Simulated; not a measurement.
# TaN: response to strain

TaN is deformed so: equal xy, yz and zx engineering shear strains of -1 %. What stress and forces result, by LAPW, PAW and all-electron datasets made for the crystal?

Method: DFT PBE, scalar-relativistic.

## (1) Starting point

Symmetry: P-62m, No. 189, hexagonal system. Conventional cell: a = 5.196 Å, b = 5.196 Å, c = 2.911 Å, α = 90.00°, β = 90.00°, γ = 120.00°. Ta (site symmetry -6) has 6 N at 2.16 Å as nearest neighbours. Ta (site symmetry -62m) has 3 N at 2.04 Å as nearest neighbours. N (site symmetry m2m) is surrounded by 5 Ta at 2.04 to 2.16 Å.

Coordinates:

```
CELL_PARAMETERS angstrom
5.19600 0.00000 0.00000
-2.59800 4.49987 0.00000
0.00000 0.00000 2.91100
ATOMIC_POSITIONS crystal
Ta 0.33333 0.66667 0.50000
Ta 0.66667 0.33333 0.50000
Ta 0.00000 0.00000 0.00000
N 0.39285 0.00000 0.00000
N 0.60715 0.60715 0.00000
N 0.00000 0.39285 0.00000
```

Atoms are numbered in the order of the input: Ta1, Ta2, Ta3, N4, N5, N6.

## (2) After the deformation

Space group P-62m before, P1 after.

## (3) LAPW, all electrons

input.yaml

```yaml
crystal:
  lattice:
    - [5.1960008669, -0.0259800043, -0.0259800043]
    - [-2.6204997771, 4.512858751, -0.0095093416]
    - [-0.014555, -0.014555, 2.911]
  atoms:
    - { symbol: Ta, position: [0.3333333333, 0.6666666667, 0.5] }
    - { symbol: Ta, position: [0.6666666667, 0.3333333333, 0.5] }
    - { symbol: Ta, position: [0.0, 0.0, 0.0] }
    - { symbol: "N", position: [0.39285, 0.0, 0.0] }
    - { symbol: "N", position: [0.60715, 0.60715, 0.0] }
    - { symbol: "N", position: [0.0, 0.39285, 0.0] }
kpoints:
  mp_grid: { grid: [6, 6, 9] }
  band_path:
    path:
      - [0.0, 0.0, 0.0]
      - [0.0, 0.0, 0.5]
      - [-0.5, 0.5, 0.0]
      - [0.0, 0.0, 0.0]
      - [0.0, -0.5, 0.0]
      - [-0.5, 0.0, 0.5]
      - [0.0, 0.0, 0.0]
      - [-0.5, 0.0, 0.0]
      - [0.0, -0.5, 0.5]
    npoints: 5
scf:
  occupations: { method: fermi_dirac, width: 0.01 }
hamiltonian:
  xc: pbe
  pseudopotentials: { kind: all_electron, lapw: { basis_error: 0.001 } }
output:
  forces: true
  stress: true
  eigenvalues: true
```

Launch:

```console
> dft run input.yaml --threads 2 --pin off --max-ram 6144MiB --backend cpu --events-out ev --progress --plain --runs-dir out
```

The program printed:

```text
LAPW: plane waves up to 10.617 Å⁻¹, error target 1.0e-3 eV per atom; small_component_spin mean_spin; N in spheres of 0.849 Å, 7 of its electrons in bands, Dirac shells []; Ta in spheres of 1.184 Å, 45 of its electrons in bands, Dirac shells []
Engine: dft
Pseudopotentials: kind: all_electron
Pseudopotential: Ta, LAPW, valence charge 45, Koelling and Harmon's equation, gaussian nucleus
Pseudopotential: N, LAPW, valence charge 7, Koelling and Harmon's equation, gaussian nucleus
Functional definition: PBE
  parameter kappa = 0.804
  parameter beta = 0.06672455060314922
  exchange = pbe_x(kappa = kappa, mu = beta*pi^2/3)
  correlation = pbe_c(beta = beta)
Crystal: 6 atoms, lattice volume = 68.058 Å³
Basis set: ecut = 429.4254611288467 eV, 1333 PW (Γ), exchange–correlation at level 2
Bands: 94, of which v1, the nominal top of the filled ones, is band 78 counted from 1 (77 counted from 0)
Symmetry: 1 space group operations
Space group: P1 (ITA 1), of the structure as read, at distance tolerance 4.1e-5 Å
k-points: 164 of 324 (time reversal used)
Non-local potential: Ta, projectors of the file, none
Non-local potential: N, projectors of the file, none
Initial density: superposition of atomic densities (chi_scale 0.1, normalization cell, long waves kept (reshape's long-wave potential 0.02 eV rms))
Initial wavefunctions: plane waves of lowest kinetic energy (no species holds an atomic orbital)
Functional: x = pbe(κ = 0.804, μ = 0.2195149727645171), c = pbe(β = 0.06672455060314922)
iter 1 solved again at ethr=1.08e-2 eV; its pass at ethr=1.00e-1 eV (dr2=1.68e1 eV) is discarded
SCF iter   1: F=—  HF=-1278190.752735 eV  |F-HF|=—  |Δ(HF+E_count)|=         —  Δρ=1.44e-1  dr2=1.68e1  ethr=1.08e-2  ⟨swp⟩=2.0  Hψ=94695  notcnv=0
preconditioner: auto → Resta (q_TF=auto, 3.133 Å⁻¹)  ε∞=4.3  [insulator: Δε(μ)=0.042 eV  Ē_g=23.383 eV  σ=0.010 eV  W_gap=0.62  n_scr=32 (ndim 8)  ℏωp=42.7 eV  f_vac=0.000  D(μ)=0.52/eV (n_scr^D=0)  ε∞_Penn≈4.3]
iter 2 solved again at ethr=1.48e-4 eV; its pass at ethr=1.08e-2 eV (dr2=2.31e-1 eV) is discarded
SCF iter   2: F=—  HF=-1278184.883072 eV  |F-HF|=—  |Δ(HF+E_count)|=    5.87e0  Δρ=2.78e-2  dr2=2.30e-1  ethr=1.48e-4  ⟨swp⟩=2.0  Hψ=78069  notcnv=0
preconditioner: auto → Kerker (q_TF=auto, 3.133 Å⁻¹)  [metal: Δε(μ)=0.009 eV  Ē_g=24.299 eV  σ=0.010 eV  W_gap=0.21  n_scr=32 (ndim 8)  ℏωp=42.7 eV  f_vac=0.000  D(μ)=1.21/eV (n_scr^D=6)]
SCF iter   3: F=—  HF=-1278184.750326 eV  |F-HF|=—  |Δ(HF+E_count)|=         —  Δρ=3.00e-2  dr2=7.32e-1  ethr=1.48e-4  ⟨swp⟩=3.0  Hψ=52015  notcnv=0
the basis was enlarged: its passes take 1.6 MiB over the memory plan, 2 of 2 planned eigensolver slots
SCF iter   4: F=—  HF=-1278184.753701 eV  |F-HF|=—  |Δ(HF+E_count)|=   3.38e-3  Δρ=9.49e-3  dr2=6.95e-2  ethr=1.48e-4  ⟨swp⟩=2.4  Hψ=48810  notcnv=0
SCF iter   5: F=—  HF=-1278184.656380 eV  |F-HF|=—  |Δ(HF+E_count)|=   9.73e-2  Δρ=4.09e-3  dr2=6.93e-3  ethr=4.46e-5  ⟨swp⟩=2.0  Hψ=48699  notcnv=0
SCF iter   6: F=—  HF=-1278184.656157 eV  |F-HF|=—  |Δ(HF+E_count)|=   2.23e-4  Δρ=1.88e-3  dr2=3.38e-3  ethr=4.44e-6  ⟨swp⟩=2.3  Hψ=48772  notcnv=0
SCF iter   7: F=—  HF=-1278184.655405 eV  |F-HF|=—  |Δ(HF+E_count)|=   7.51e-4  Δρ=7.09e-4  dr2=4.20e-4  ethr=2.17e-6  ⟨swp⟩=2.0  Hψ=46093  notcnv=0
SCF iter   8: F=—  HF=-1278184.655422 eV  |F-HF|=—  |Δ(HF+E_count)|=   1.62e-5  Δρ=2.61e-4  dr2=7.06e-5  ethr=2.69e-7  ⟨swp⟩=2.0  Hψ=46162  notcnv=0
SCF iter   9: F=—  HF=-1278184.655353 eV  |F-HF|=—  |Δ(HF+E_count)|=   6.85e-5  Δρ=1.03e-4  dr2=6.97e-6  ethr=4.52e-8  ⟨swp⟩=2.0  Hψ=46091  notcnv=0
SCF iter  10: F=—  HF=-1278184.655352 eV  |F-HF|=—  |Δ(HF+E_count)|=   7.04e-7  Δρ=3.74e-5  dr2=1.08e-6  ethr=4.47e-9  ⟨swp⟩=2.0  Hψ=46091  notcnv=0
SCF iter  11: F=—  HF=-1278184.655352 eV  |F-HF|=—  |Δ(HF+E_count)|=   6.36e-8  Δρ=1.57e-5  dr2=2.13e-7  ethr=6.95e-10  ⟨swp⟩=2.0  Hψ=46091  notcnv=0
SCF iter  12: F=-1278184.655352 eV  HF=-1278184.655352 eV  |F-HF|=2.17e-8  |Δ(HF+E_count)|=   2.96e-8  Δρ=5.28e-6  dr2=2.58e-8  ethr=1.37e-10  ⟨swp⟩=2.3  Hψ=46207  notcnv=0
SCF 1 converged in 12 iterations: F = -1278184.655352 eV  dr2 = 2.58e-8
NSCF: frozen V_eff on 41 k-points
SCF converged after 12 iterations
Free energy (F): -1278184.655352 eV
Harris-Foulkes:  -1278184.655352 eV  (|F-HF|=2.17e-8)
Internal energy: -1278184.654781 eV  (E = F + TS)
E sigma→0 (E₀):  -1278184.655067 eV
Entropy (-TS):   -0.000571 eV (-0.095 meV/atom)
Fermi energy:    24.652249 eV
--- Per-component energies (eV) ---
  E_band       = -17472.444792
  E_kinetic    = 1426275.615880
  E_xc         = -26437.160292
  E_electrostatic = -2678023.110369  (all electrons and nuclei)
  E_smearing   = -0.000571  (= −TS)
  E_closure    = 0.000000  (closes the sum)
  E_atoms      = -1278123.336214  (free atoms, spherical and without spin; not in F)
  Σ components = -1278184.655352   (vs F -1278184.655352, Δ=0.00e0)
  Basis errors (estimates in eV, not in F): energy 4.3e-4 per atom: plane waves 3.9e-4 (2.2e-4 summed), levels above the bands 0.0e0, relativity 3.8e-8, radial functions 4.4e-5, core shells 7.7e-11; eigenvalues (radial functions only) 2.4e-6; not estimated: angular momenta, meshes, grids; target (lapw.basis_error) 1.0e-3; muffin-tin radii N 0.849 Å, Ta 1.184 Å
--- Forces (eV/Å), atoms counted from 1 ---
  atom   1  Ta     0.06184176     0.05441513     0.00762636
  atom   2  Ta    -0.06118633     0.05327567     0.00265649
  atom   3  Ta     0.00251514     0.13141018     0.00008104
  atom   4  N      0.03131261    -0.06289510    -0.04319594
  atom   5  N     -0.03181054    -0.11795177     0.05140508
  atom   6  N     -0.00267172    -0.05825834    -0.01857302
  max |Σ_I F_I| component: 4.22e-6 eV/Å
--- Stress (GPa, compression-positive) ---
        5.231802       1.967113       1.975630
        1.967113       5.228154       1.967570
        1.975630       1.967570       4.815197
  P = ⅓ Tr σ = 5.0917 GPa (50.917 kbar)
--- Band table (eV; the first three rows and the last of 164) ---
  k-point 0: bands = ["-511.4754", "-511.4754", "-510.8842", "-372.0017", "-372.0017", "-371.9994", "-371.9994", "-371.9872", "-371.9872", "-371.4135", "-371.4120", "-371.3853", "-353.1328", "-353.1257", "-353.1186", "-193.5605", "-193.5605", "-193.5591", "-193.5591", "-193.5546", "-193.5545", "-193.5539", "-193.5539", "-193.5326", "-193.5326", "-192.9713", "-192.9704", "-192.9598", "-192.9583", "-192.9280", "-44.6906", "-44.6457", "-44.0557", "-11.5164", "-11.5108", "-11.1631", "-11.1592", "-10.9867", "-10.8785", "-10.7242", "-10.7212", "-10.1077", "3.5206", "3.5215", "3.5227", "3.5379", "3.5394", "3.5423", "3.5444", "3.5460", "3.5515", "3.5525", "3.5737", "3.5769", "3.5820", "3.5999", "4.0893", "4.1261", "4.1494", "4.1498", "4.1572", "4.1586", "4.2137", "6.3743", "9.0453", "9.0696", "15.3136", "18.0974", "18.1443", "18.2101", "18.9160", "18.9395", "19.6162", "19.7077", "20.4191", "21.3329", "22.7743", "23.7612", "23.7630", "25.2732", "25.2862", "26.5160", "26.5847", "26.6086", "27.2077", "27.8582", "27.9003", "29.8632", "29.9467", "31.6104", "31.6266", "33.6359", "34.2995", "34.3672"]
  k-point 1: bands = ["-511.4754", "-511.4754", "-510.8842", "-372.0017", "-372.0017", "-371.9994", "-371.9994", "-371.9872", "-371.9872", "-371.4135", "-371.4120", "-371.3853", "-353.1328", "-353.1257", "-353.1186", "-193.5605", "-193.5605", "-193.5591", "-193.5591", "-193.5546", "-193.5545", "-193.5539", "-193.5539", "-193.5326", "-193.5326", "-192.9713", "-192.9704", "-192.9598", "-192.9583", "-192.9280", "-44.6853", "-44.6406", "-44.0512", "-11.4993", "-11.4938", "-11.1453", "-11.1410", "-11.0921", "-10.9726", "-10.7226", "-10.7202", "-10.1887", "3.5222", "3.5229", "3.5245", "3.5382", "3.5398", "3.5424", "3.5479", "3.5496", "3.5508", "3.5516", "3.5738", "3.5759", "3.5770", "3.5939", "4.0910", "4.1263", "4.1487", "4.1491", "4.1600", "4.1613", "4.2079", "6.6019", "8.9836", "9.0060", "15.7214", "17.8822", "17.9222", "18.3969", "18.8176", "18.8527", "19.5633", "19.6358", "19.7680", "21.7908", "23.2820", "23.2861", "23.3501", "25.8752", "25.8881", "26.6180", "26.6643", "26.7311", "27.4400", "27.8803", "27.9388", "29.7365", "29.8157", "31.2227", "31.2530", "33.9211", "34.9607", "34.9760"]
  k-point 2: bands = ["-511.4754", "-511.4754", "-510.8842", "-372.0017", "-372.0017", "-371.9994", "-371.9994", "-371.9872", "-371.9872", "-371.4135", "-371.4120", "-371.3853", "-353.1328", "-353.1257", "-353.1186", "-193.5605", "-193.5605", "-193.5591", "-193.5591", "-193.5546", "-193.5545", "-193.5539", "-193.5539", "-193.5326", "-193.5326", "-192.9713", "-192.9704", "-192.9598", "-192.9583", "-192.9280", "-44.6720", "-44.6278", "-44.0397", "-11.4556", "-11.4503", "-11.3517", "-11.2053", "-11.0982", "-11.0920", "-10.7204", "-10.7198", "-10.3896", "3.5194", "3.5200", "3.5293", "3.5416", "3.5433", "3.5438", "3.5497", "3.5500", "3.5587", "3.5603", "3.5622", "3.5742", "3.5772", "3.5799", "4.0945", "4.1268", "4.1467", "4.1470", "4.1672", "4.1686", "4.1938", "7.2073", "8.8201", "8.8376", "16.8074", "17.3777", "17.4133", "17.9780", "18.6202", "18.6286", "19.3946", "19.4050", "19.4789", "22.8013", "22.8247", "23.0700", "24.6502", "26.1141", "26.1715", "26.7551", "26.7997", "27.2999", "28.0408", "28.3428", "28.4207", "29.5420", "29.5737", "30.6342", "30.6643", "34.3087", "35.3532", "35.3993"]
  k-point 163: bands = ["-511.4754", "-511.4754", "-510.8842", "-372.0017", "-372.0017", "-371.9994", "-371.9994", "-371.9872", "-371.9872", "-371.4135", "-371.4120", "-371.3853", "-353.1328", "-353.1257", "-353.1186", "-193.5605", "-193.5605", "-193.5591", "-193.5591", "-193.5546", "-193.5545", "-193.5539", "-193.5539", "-193.5326", "-193.5326", "-192.9713", "-192.9704", "-192.9598", "-192.9583", "-192.9280", "-44.6333", "-44.6173", "-44.0179", "-11.7759", "-11.6843", "-11.4011", "-11.2918", "-11.0978", "-10.9547", "-10.7400", "-10.7205", "-10.7024", "3.4995", "3.5095", "3.5259", "3.5420", "3.5487", "3.5500", "3.5533", "3.5543", "3.5609", "3.5629", "3.5716", "3.5765", "3.5780", "3.5830", "4.0966", "4.1274", "4.1425", "4.1427", "4.1701", "4.1807", "4.1824", "8.2445", "8.6094", "8.8728", "16.1296", "16.6328", "17.1039", "17.3173", "17.7555", "18.4185", "19.2740", "19.7865", "20.6756", "21.5520", "22.7707", "23.7769", "25.2477", "26.0210", "27.7216", "28.0134", "28.0352", "28.2935", "28.7955", "29.2092", "30.0718", "30.2815", "30.6267", "31.1015", "31.7741", "33.3798", "33.8617", "34.6357"]
```

Run time: 6 min. Hardware: 2 threads of Intel Xeon 6975P-C (Granite Rapids), shared host; peak memory 2.4 GiB.

Read from it: pressure 5.09 GPa; no gap; largest force 0.133 eV/Å.

## (4) Frozen-core PAW

Edit input.yaml of step 3 so:

```diff
@@ -14,14 +14,2 @@
   mp_grid: { grid: [6, 6, 9] }
-  band_path:
-    path:
-      - [0.0, 0.0, 0.0]
-      - [0.0, 0.0, 0.5]
-      - [-0.5, 0.5, 0.0]
-      - [0.0, 0.0, 0.0]
-      - [0.0, -0.5, 0.0]
-      - [-0.5, 0.0, 0.5]
-      - [0.0, 0.0, 0.0]
-      - [-0.5, 0.0, 0.0]
-      - [0.0, -0.5, 0.5]
-    npoints: 5
 scf:
@@ -30,3 +18,3 @@
   xc: pbe
-  pseudopotentials: { kind: all_electron, lapw: { basis_error: 0.001 } }
+  pseudopotentials: { kind: paw }
 output:
@@ -35 +23,2 @@
   eigenvalues: true
+  efg: { contact_densities: true }
```

Launch:

```console
> dft run input.yaml --threads 2 --pin off --max-ram 6144MiB --backend cpu --events-out ev --progress --plain --runs-dir out
```

The program printed:

```text
Ta: output.efg is read without spin–orbit coupling, which moves field gradients at and beside such atoms by some per cent and up to a factor of two; PAW files take it under magnetization.noncollinear and magnetization.spin_orbit
[... 1 set-up line as earlier in the session ...]
Pseudopotentials: kind: paw
Pseudopotential: Ta, paw, valence charge 13, recommended cutoff 420 eV (normal)
Pseudopotential: N, paw, valence charge 5, recommended cutoff 420 eV (normal)
[... 5 set-up lines as earlier in the session ...]
Crystal: 6 atoms, lattice volume = 68.058 Å³
Basis set: ecut = 420 eV, 1289 PW (Γ), exchange–correlation on 72×72×40 points (8 copies of the dense FFT grid, shifted against one another)
Bands: 33, of which v1, the nominal top of the filled ones, is band 27 counted from 1 (26 counted from 0)
[... 2 set-up lines as earlier in the session ...]
k-points: 164 of 324 (time reversal used)
Non-local potential: Ta, projectors of the file, l = 0: 3, l = 1: 2, l = 2: 2, l = 3: 1
Non-local potential: N, projectors of the file, l = 0: 2, l = 1: 2, l = 2: 1
PAW form: soft (Blöchl's): semilocal exchange-correlation on the pseudo side does not see the compensation charge
PAW one-centre angular grid: Ta, 590 points (default); XC on 64 Gauss nodes
PAW one-centre angular grid: N, 110 points (default); XC on 64 Gauss nodes
Initial density: superposition of atomic densities (neutral atoms: chi_scale 0, normalization atom), corrected by the library's trained network
Initial wavefunctions: pseudopotential atomic-orbital guess
[... 1 set-up line as earlier in the session ...]
SCF iter   1: F=—  HF=-30955.732885 eV  |F-HF|=—  |Δ(HF+E_count)|=         —  Δρ=8.83e-3  dr2=4.45e-2  ethr=1.77e-3  ⟨swp⟩=6.2  Hψ=22709  notcnv=0
preconditioner: auto → Kerker (q_TF=auto, 2.625 Å⁻¹)  [metal: Δε(μ)=0.009 eV  Ē_g=9.577 eV  σ=0.010 eV  W_gap=0.23  n_scr=26 (ndim 8)  ℏωp=24.7 eV  f_vac=0.000  D(μ)=1.59/eV (n_scr^D=6)]
SCF iter   2: F=—  HF=-30955.729844 eV  |F-HF|=—  |Δ(HF+E_count)|=   3.04e-3  Δρ=4.79e-3  dr2=1.13e-2  ethr=8.25e-5  ⟨swp⟩=2.1  Hψ=7772  notcnv=0  defer=238
SCF iter   3: F=—  HF=-30955.730011 eV  |F-HF|=—  |Δ(HF+E_count)|=   1.67e-4  Δρ=1.74e-3  dr2=1.79e-3  ethr=2.09e-5  ⟨swp⟩=2.8  Hψ=8071  notcnv=0  defer=252
SCF iter   4: F=—  HF=-30955.729836 eV  |F-HF|=—  |Δ(HF+E_count)|=   1.75e-4  Δρ=3.79e-4  dr2=7.57e-5  ethr=3.31e-6  ⟨swp⟩=2.0  Hψ=8056  notcnv=0  defer=252
SCF iter   5: F=—  HF=-30955.729848 eV  |F-HF|=—  |Δ(HF+E_count)|=   1.23e-5  Δρ=9.47e-5  dr2=4.57e-6  ethr=1.40e-7  ⟨swp⟩=2.0  Hψ=7410  notcnv=0  defer=252
SCF iter   6: F=—  HF=-30955.729848 eV  |F-HF|=—  |Δ(HF+E_count)|=   5.97e-8  Δρ=1.83e-5  dr2=1.94e-7  ethr=8.46e-9  ⟨swp⟩=2.7  Hψ=8668  notcnv=0  defer=252
SCF iter   7: F=-30955.729848 eV  HF=-30955.729848 eV  |F-HF|=1.26e-9  |Δ(HF+E_count)|=   1.28e-8  Δρ=2.68e-6  dr2=4.85e-9  ethr=1.85e-10  ⟨swp⟩=9.2  Hψ=20425  notcnv=0
SCF 1 converged in 7 iterations: F = -30955.729848 eV  dr2 = 4.85e-9
SCF converged after 7 iterations
Free energy (F): -30955.729848 eV
Harris-Foulkes:  -30955.729848 eV  (|F-HF|=1.26e-9)
Internal energy: -30955.729278 eV  (E = F + TS)
E sigma→0 (E₀):  -30955.729563 eV
Entropy (-TS):   -0.000570 eV (-0.095 meV/atom)
Fermi energy:    19.704884 eV
--- Per-component energies (eV) ---
  E_band       = -217.871487
  E_kinetic    = 1498.968891
  E_local      = -2030.891541  (includes V_loc(G=0)·N_el)
  E_nonlocal   = 180.291531
  E_hartree    = 689.326555
  E_xc         = -839.316352
  E_vxc        = -846.370785  (∫ρ·V_xc dr)
  E_paw        = -25573.174334  (= ΣΔE_a)
  E_vpaw       = -398.524008  (= ΣTr[D̂ρ^β])
  E_aug_tail   = 0.000841  (compensation charges beyond the density's cutoff)
  E_ewald      = -4880.934869
  E_smearing   = -0.000570  (= −TS)
  E_closure    = 0.000000  (closes the sum)
  Σ components = -30955.729848   (vs F -30955.729848, Δ=0.00e0)
--- Forces (eV/Å), atoms counted from 1 ---
  atom   1  Ta     0.06181887     0.05491444     0.00769089
  atom   2  Ta    -0.06114679     0.05379495     0.00271456
  atom   3  Ta     0.00253435     0.13311499     0.00007754
  atom   4  N      0.04322003    -0.06353882    -0.04372036
  atom   5  N     -0.03801013    -0.12933618     0.05203765
  atom   6  N     -0.00841923    -0.04895131    -0.01880038
  max |Σ_I F_I| component: 2.90e-6 eV/Å
--- Stress (GPa, compression-positive) ---
        5.177167       1.975850       1.989002
        1.975850       5.174017       1.981036
        1.989002       1.981036       4.708575
  P = ⅓ Tr σ = 5.0199 GPa (50.199 kbar)
--- PAW observables at the nuclei: V_zz in 10²¹ V/m², potentials from the cell's mean, atoms counted from 1 ---
  atom   1  Ta V_zz =   -20.178553   η = 0.0950   by run symmetry: allowed
            electrostatic potential = -14499.329824 V   contact ρ = 8154437.335845 e/Å³
  atom   2  Ta V_zz =   -20.178700   η = 0.0950   by run symmetry: allowed
            electrostatic potential = -14499.329835 V   contact ρ = 8154437.335767 e/Å³
  atom   3  Ta V_zz =   +13.601796   η = 0.1100   by run symmetry: allowed
            electrostatic potential = -14499.920594 V   contact ρ = 8154497.090390 e/Å³
  atom   4  N  V_zz =    -1.423063   η = 0.3681   by run symmetry: allowed
            electrostatic potential = -528.664396 V   contact ρ = 1414.011055 e/Å³
  atom   5  N  V_zz =    -1.498739   η = 0.2498   by run symmetry: allowed
            electrostatic potential = -528.657695 V   contact ρ = 1414.019605 e/Å³
  atom   6  N  V_zz =    -1.344763   η = 0.4853   by run symmetry: allowed
            electrostatic potential = -528.671321 V   contact ρ = 1414.002890 e/Å³
--- Band table (eV; the first three rows and the last of 164) ---
  k-point 0: bands = ["-49.6360", "-49.5910", "-48.9914", "-16.4578", "-16.4526", "-16.1043", "-16.1000", "-15.9297", "-15.8216", "-15.6653", "-15.6621", "-15.0343", "1.3848", "4.0695", "4.0936", "10.3611", "13.1428", "13.1897", "13.2592", "13.9618", "13.9854", "14.6628", "14.7544", "15.4692", "16.3803", "17.8271", "18.8136", "18.8153", "20.3304", "20.3433", "21.5680", "21.6375", "21.6616"]
  k-point 1: bands = ["-49.6308", "-49.5860", "-48.9868", "-16.4406", "-16.4355", "-16.0865", "-16.0818", "-16.0355", "-15.9160", "-15.6637", "-15.6611", "-15.1158", "1.6156", "4.0058", "4.0279", "10.7680", "12.9266", "12.9666", "13.4463", "13.8649", "13.8997", "14.6091", "14.6818", "14.8148", "16.8415", "18.3343", "18.3385", "18.4022", "20.9312", "20.9441", "21.6719", "21.7183", "21.7834"]
  k-point 2: bands = ["-49.6174", "-49.5731", "-48.9753", "-16.3967", "-16.3919", "-16.2957", "-16.1488", "-16.0395", "-16.0328", "-15.6614", "-15.6606", "-15.3173", "2.2262", "3.8378", "3.8547", "11.8525", "12.4227", "12.4583", "13.0262", "13.6658", "13.6741", "14.4416", "14.4513", "14.5262", "17.8528", "17.8762", "18.1223", "19.7023", "21.1688", "21.2262", "21.8097", "21.8543", "22.3521"]
  k-point 163: bands = ["-49.5786", "-49.5626", "-48.9536", "-16.7199", "-16.6278", "-16.3419", "-16.2323", "-16.0388", "-15.8953", "-15.6784", "-15.6518", "-15.6427", "3.2450", "3.6249", "3.8957", "11.1784", "11.6797", "12.1517", "12.3632", "12.8030", "13.4630", "14.3202", "14.8302", "15.7242", "16.6036", "17.8216", "18.8289", "20.3018", "21.0739", "22.7761", "23.0658", "23.0881", "23.3464"]
```

Run time: 10 s. Hardware: 2 threads of Intel Xeon 6975P-C (Granite Rapids), shared host; peak memory 0.54 GiB.

In short: pressure 5.02 GPa; no gap; largest force 0.145 eV/Å; Vzz Ta1 -20.18 (η = 0.10), Ta2 -20.18 (η = 0.10), Ta3 13.60 (η = 0.11), N4 -1.42 (η = 0.37) (10²¹ V/m²).

(Continued in part 2 of 2.)
